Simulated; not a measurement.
# Al2O3: a line through a two-coordinate scan, part 2 of 2

How does the energy of Al2O3 (R3m, No. 160; 5 atoms in the cell) vary with strain +e along z and -e/2 along x and y, at amplitude of mode 4 (225 cm⁻¹) = −0.09 Å?

DFT PBEsol, scalar-relativistic, plane waves, PAW. Earlier steps stand in the parts before.

### 6 Point (−0.09 Å, 3.5 %)

Input file input.yaml:

```yaml
crystal:
  lattice:
    - [1.4814903802, 0.8553388698, 5.975592781]
    - [-1.4814903802, 0.8553388698, 5.975592781]
    - [0.0, -1.7106777396, 5.975592781]
  atoms:
    - { symbol: Al, position: [0.8070662344, 0.777388772, 0.8367436968] }
    - { symbol: Al, position: [0.3067220637, 0.3330216741, 0.2804224533] }
    - { symbol: O, position: [0.9717869623, 0.9964980133, 0.9470759113] }
    - { symbol: O, position: [0.4178883852, 0.4101557534, 0.425621017] }
    - { symbol: O, position: [0.1935353343, 0.1822534988, 0.2048171698] }
basis:
  ecutwfc: 520.0
kpoints:
  mp_grid: { grid: [9, 9, 9] }
hamiltonian:
  xc: pbesol
  pseudopotentials: { kind: paw, paw: { folder: soft_1 } }
scf:
  occupations: { method: gaussian, width: 0.05 }
output:
  forces: true
  stress: true
  eigenvalues: true
```

On the command line:

```sh
dft run input.yaml --threads 1 --pin off --max-ram 2048MiB --backend cpu --events-out ev --progress --plain --runs-dir out
```

Standard output (excerpt; [...] marks lines left out):

```text
Warning: <dir> the record states the generating functional pbe (its physics header spells it `PBE`), which answers neither for hamiltonian.xc's functional nor for the pbesol family's — results may be inconsistent (PPs are generated against a specific XC)
[...]
Warning: RAYON_NUM_THREADS=1 ignored (pool sized by the plan → 1); use --threads N
[...]
Pseudopotentials: kind: paw
Pseudopotential: Al, paw, valence charge 3, recommended cutoff 420 eV (normal), <dir>
Pseudopotential: O, paw, valence charge 6, recommended cutoff 420 eV (normal), <dir>
Functional definition: PBEsol
[...]
Crystal: 5 atoms, lattice volume = 45.433 Å³
Basis set: ecut = 520 eV, 1241 PW (Γ), FFT grids on a1−a3, a2−a3, a3, exchange–correlation on 48×48×96 points (8 copies of the dense FFT grid, shifted against one another)
Bands: 17, of which v1, the nominal top of the filled ones, is band 12 counted from 1 (11 counted from 0)
Symmetry: 1 space group operations
Space group: P1 (ITA 1), of the structure as read, at distance tolerance 3.6e-5 Å
[...]
SCF iter   7: F=-2738.782297 eV  HF=-2738.782297 eV  |F-HF|=2.79e-8  |Δ(HF+E_count)|=   2.60e-7  Δρ=1.27e-5  dr2=4.28e-8  ethr=4.17e-10  ⟨swp⟩=5.9  Hψ=29052  notcnv=0
[...]
SCF converged after 7 iterations
Free energy (F): -2738.782297 eV
[...]
E sigma→0 (E₀):  -2738.782297 eV
Fermi energy:    9.602647 eV
[...]
--- Forces (eV/Å), atoms counted from 1 ---
  atom   1  Al    -0.23275103     0.41458214    -0.16389696
  atom   2  Al     0.20688724    -0.34943152     0.14385008
  atom   3  O      0.04448534    -0.13705270     0.00550824
  atom   4  O     -0.03158200     0.00975922    -0.15334011
  atom   5  O      0.01296457     0.06213333     0.16788183
[...]
--- Stress (GPa, compression-positive) ---
        7.467832       0.588895       0.412233
        0.588896       9.575470      -0.181212
        0.412232      -0.181214      -9.759459
  P = ⅓ Tr σ = 2.4279 GPa (24.279 kbar)
--- Band table (eV; the first three rows and the last of 365) ---
  k-point 0: bands = ["-12.4481", "-10.5256", "-9.1878", "2.5603", "2.7680", "3.2885", "3.3155", "5.9343", "5.9785", "6.7888", "6.8079", "7.4919", "11.7134", "15.1762", "15.3799", "20.0624"]
[...]
```

It took 60 s on 1 thread of Arm Neoverse N1, shared host; peak memory 0.62 GiB.

That is 0.134 eV from the zero.

### 7 The run at (−0.09 Å, 7.0 %)

input.yaml, as its differences from that of step 6:

```diff
@@ -2,5 +2,5 @@
   lattice:
-    - [1.4814903802, 0.8553388698, 5.975592781]
-    - [-1.4814903802, 0.8553388698, 5.975592781]
-    - [0.0, -1.7106777396, 5.975592781]
+    - [1.4551025109, 0.8401038263, 6.1776659669]
+    - [-1.4551025109, 0.8401038263, 6.1776659669]
+    - [0.0, -1.6802076527, 6.1776659669]
   atoms:
```

On the command line:

```sh
dft run input.yaml --threads 1 --pin off --max-ram 2048MiB --backend cpu --events-out ev --progress --plain --runs-dir out
```

Standard output (excerpt; [...] marks lines left out):

```text
Warning: <dir> the record states the generating functional pbe (its physics header spells it `PBE`), which answers neither for hamiltonian.xc's functional nor for the pbesol family's — results may be inconsistent (PPs are generated against a specific XC)
[...]
Warning: RAYON_NUM_THREADS=1 ignored (pool sized by the plan → 1); use --threads N
[...]
Pseudopotentials: kind: paw
Pseudopotential: Al, paw, valence charge 3, recommended cutoff 420 eV (normal), <dir>
Pseudopotential: O, paw, valence charge 6, recommended cutoff 420 eV (normal), <dir>
Functional definition: PBEsol
[...]
Crystal: 5 atoms, lattice volume = 45.311 Å³
Basis set: ecut = 520 eV, 1235 PW (Γ), FFT grids on a1−a3, a2−a3, a3, exchange–correlation on 48×48×96 points (8 copies of the dense FFT grid, shifted against one another)
Bands: 17, of which v1, the nominal top of the filled ones, is band 12 counted from 1 (11 counted from 0)
Symmetry: 1 space group operations
Space group: P1 (ITA 1), of the structure as read, at distance tolerance 3.6e-5 Å
[...]
SCF iter   7: F=-2738.506163 eV  HF=-2738.506163 eV  |F-HF|=3.68e-8  |Δ(HF+E_count)|=   2.82e-7  Δρ=1.37e-5  dr2=5.26e-8  ethr=4.17e-10  ⟨swp⟩=3.4  Hψ=26531  notcnv=0
[...]
SCF converged after 7 iterations
Free energy (F): -2738.506163 eV
[...]
E sigma→0 (E₀):  -2738.506163 eV
Fermi energy:    9.572849 eV
[...]
--- Forces (eV/Å), atoms counted from 1 ---
  atom   1  Al    -0.24426831     0.43300364    -0.28765537
  atom   2  Al     0.20781918    -0.35162372     0.26392796
  atom   3  O      0.01274329    -0.07225253    -0.02064043
  atom   4  O     -0.01198083    -0.02687765    -0.13123583
  atom   5  O      0.03569062     0.01774082     0.17559795
[...]
--- Stress (GPa, compression-positive) ---
       18.188613       0.394892       0.358473
        0.394893      19.643462      -0.107850
        0.358471      -0.107851     -19.569053
  P = ⅓ Tr σ = 6.0877 GPa (60.877 kbar)
--- Band table (eV; the first three rows and the last of 365) ---
  k-point 0: bands = ["-12.9183", "-10.5614", "-9.1105", "2.3677", "2.5805", "2.8206", "2.8535", "6.2869", "6.3393", "7.0821", "7.1225", "7.4001", "11.7456", "15.3121", "15.7206", "19.9519"]
[...]
```

It took 59 s on 1 thread of Arm Neoverse N1, shared host; peak memory 0.62 GiB.

On the map this point reads 0.410 eV.

### 8 The line in numbers

This closing draws on all 2 parts.

| strain +e along z and -e/2 along x and y (%) | step | energy (eV) | slope (eV per %) | pressure (GPa) | band gap on the k-mesh (eV) | largest force on an atom (eV/Å) |
| --- | --- | --- | --- | --- | --- | --- |
| −7.0 | 3 | 0.409 | −0.10 | 0.8 | 3.65 | 0.92 |
| −3.5 | 4 | 0.139 | −0.05 | −0.3 | 3.84 | 0.48 |
| 0.0 | 5 | 0.047 | 0.00 | 0.3 | 4.05 | 0.45 |
| 3.5 | 6 | 0.134 | 0.05 | 2.4 | 4.22 | 0.50 |
| 7.0 | 7 | 0.410 | 0.11 | 6.1 | 4.34 | 0.57 |

Energies count from the relaxed high-symmetry cell. Slopes come from the forces (and the stress, where the cell changes), not from differences of energies.

Along the line the energy is lowest at 0.0 %, 0.047 eV from the zero. A fit to energies and slopes at the lowest point and its two neighbours puts the minimum at 0.07 %, with a curvature of about 0.015 eV per %². The highest point computed, at 7.0 %, lies 0.363 eV above the lowest. This is one cut through a surface in two coordinates; the map's lowest point lies off it. With the other coordinates free, the energies away from the reference would be the same or lower.

The gaps are Kohn-Sham values of a semilocal functional, not quasiparticle or optical gaps. Such gaps usually fall short of the measured ones.
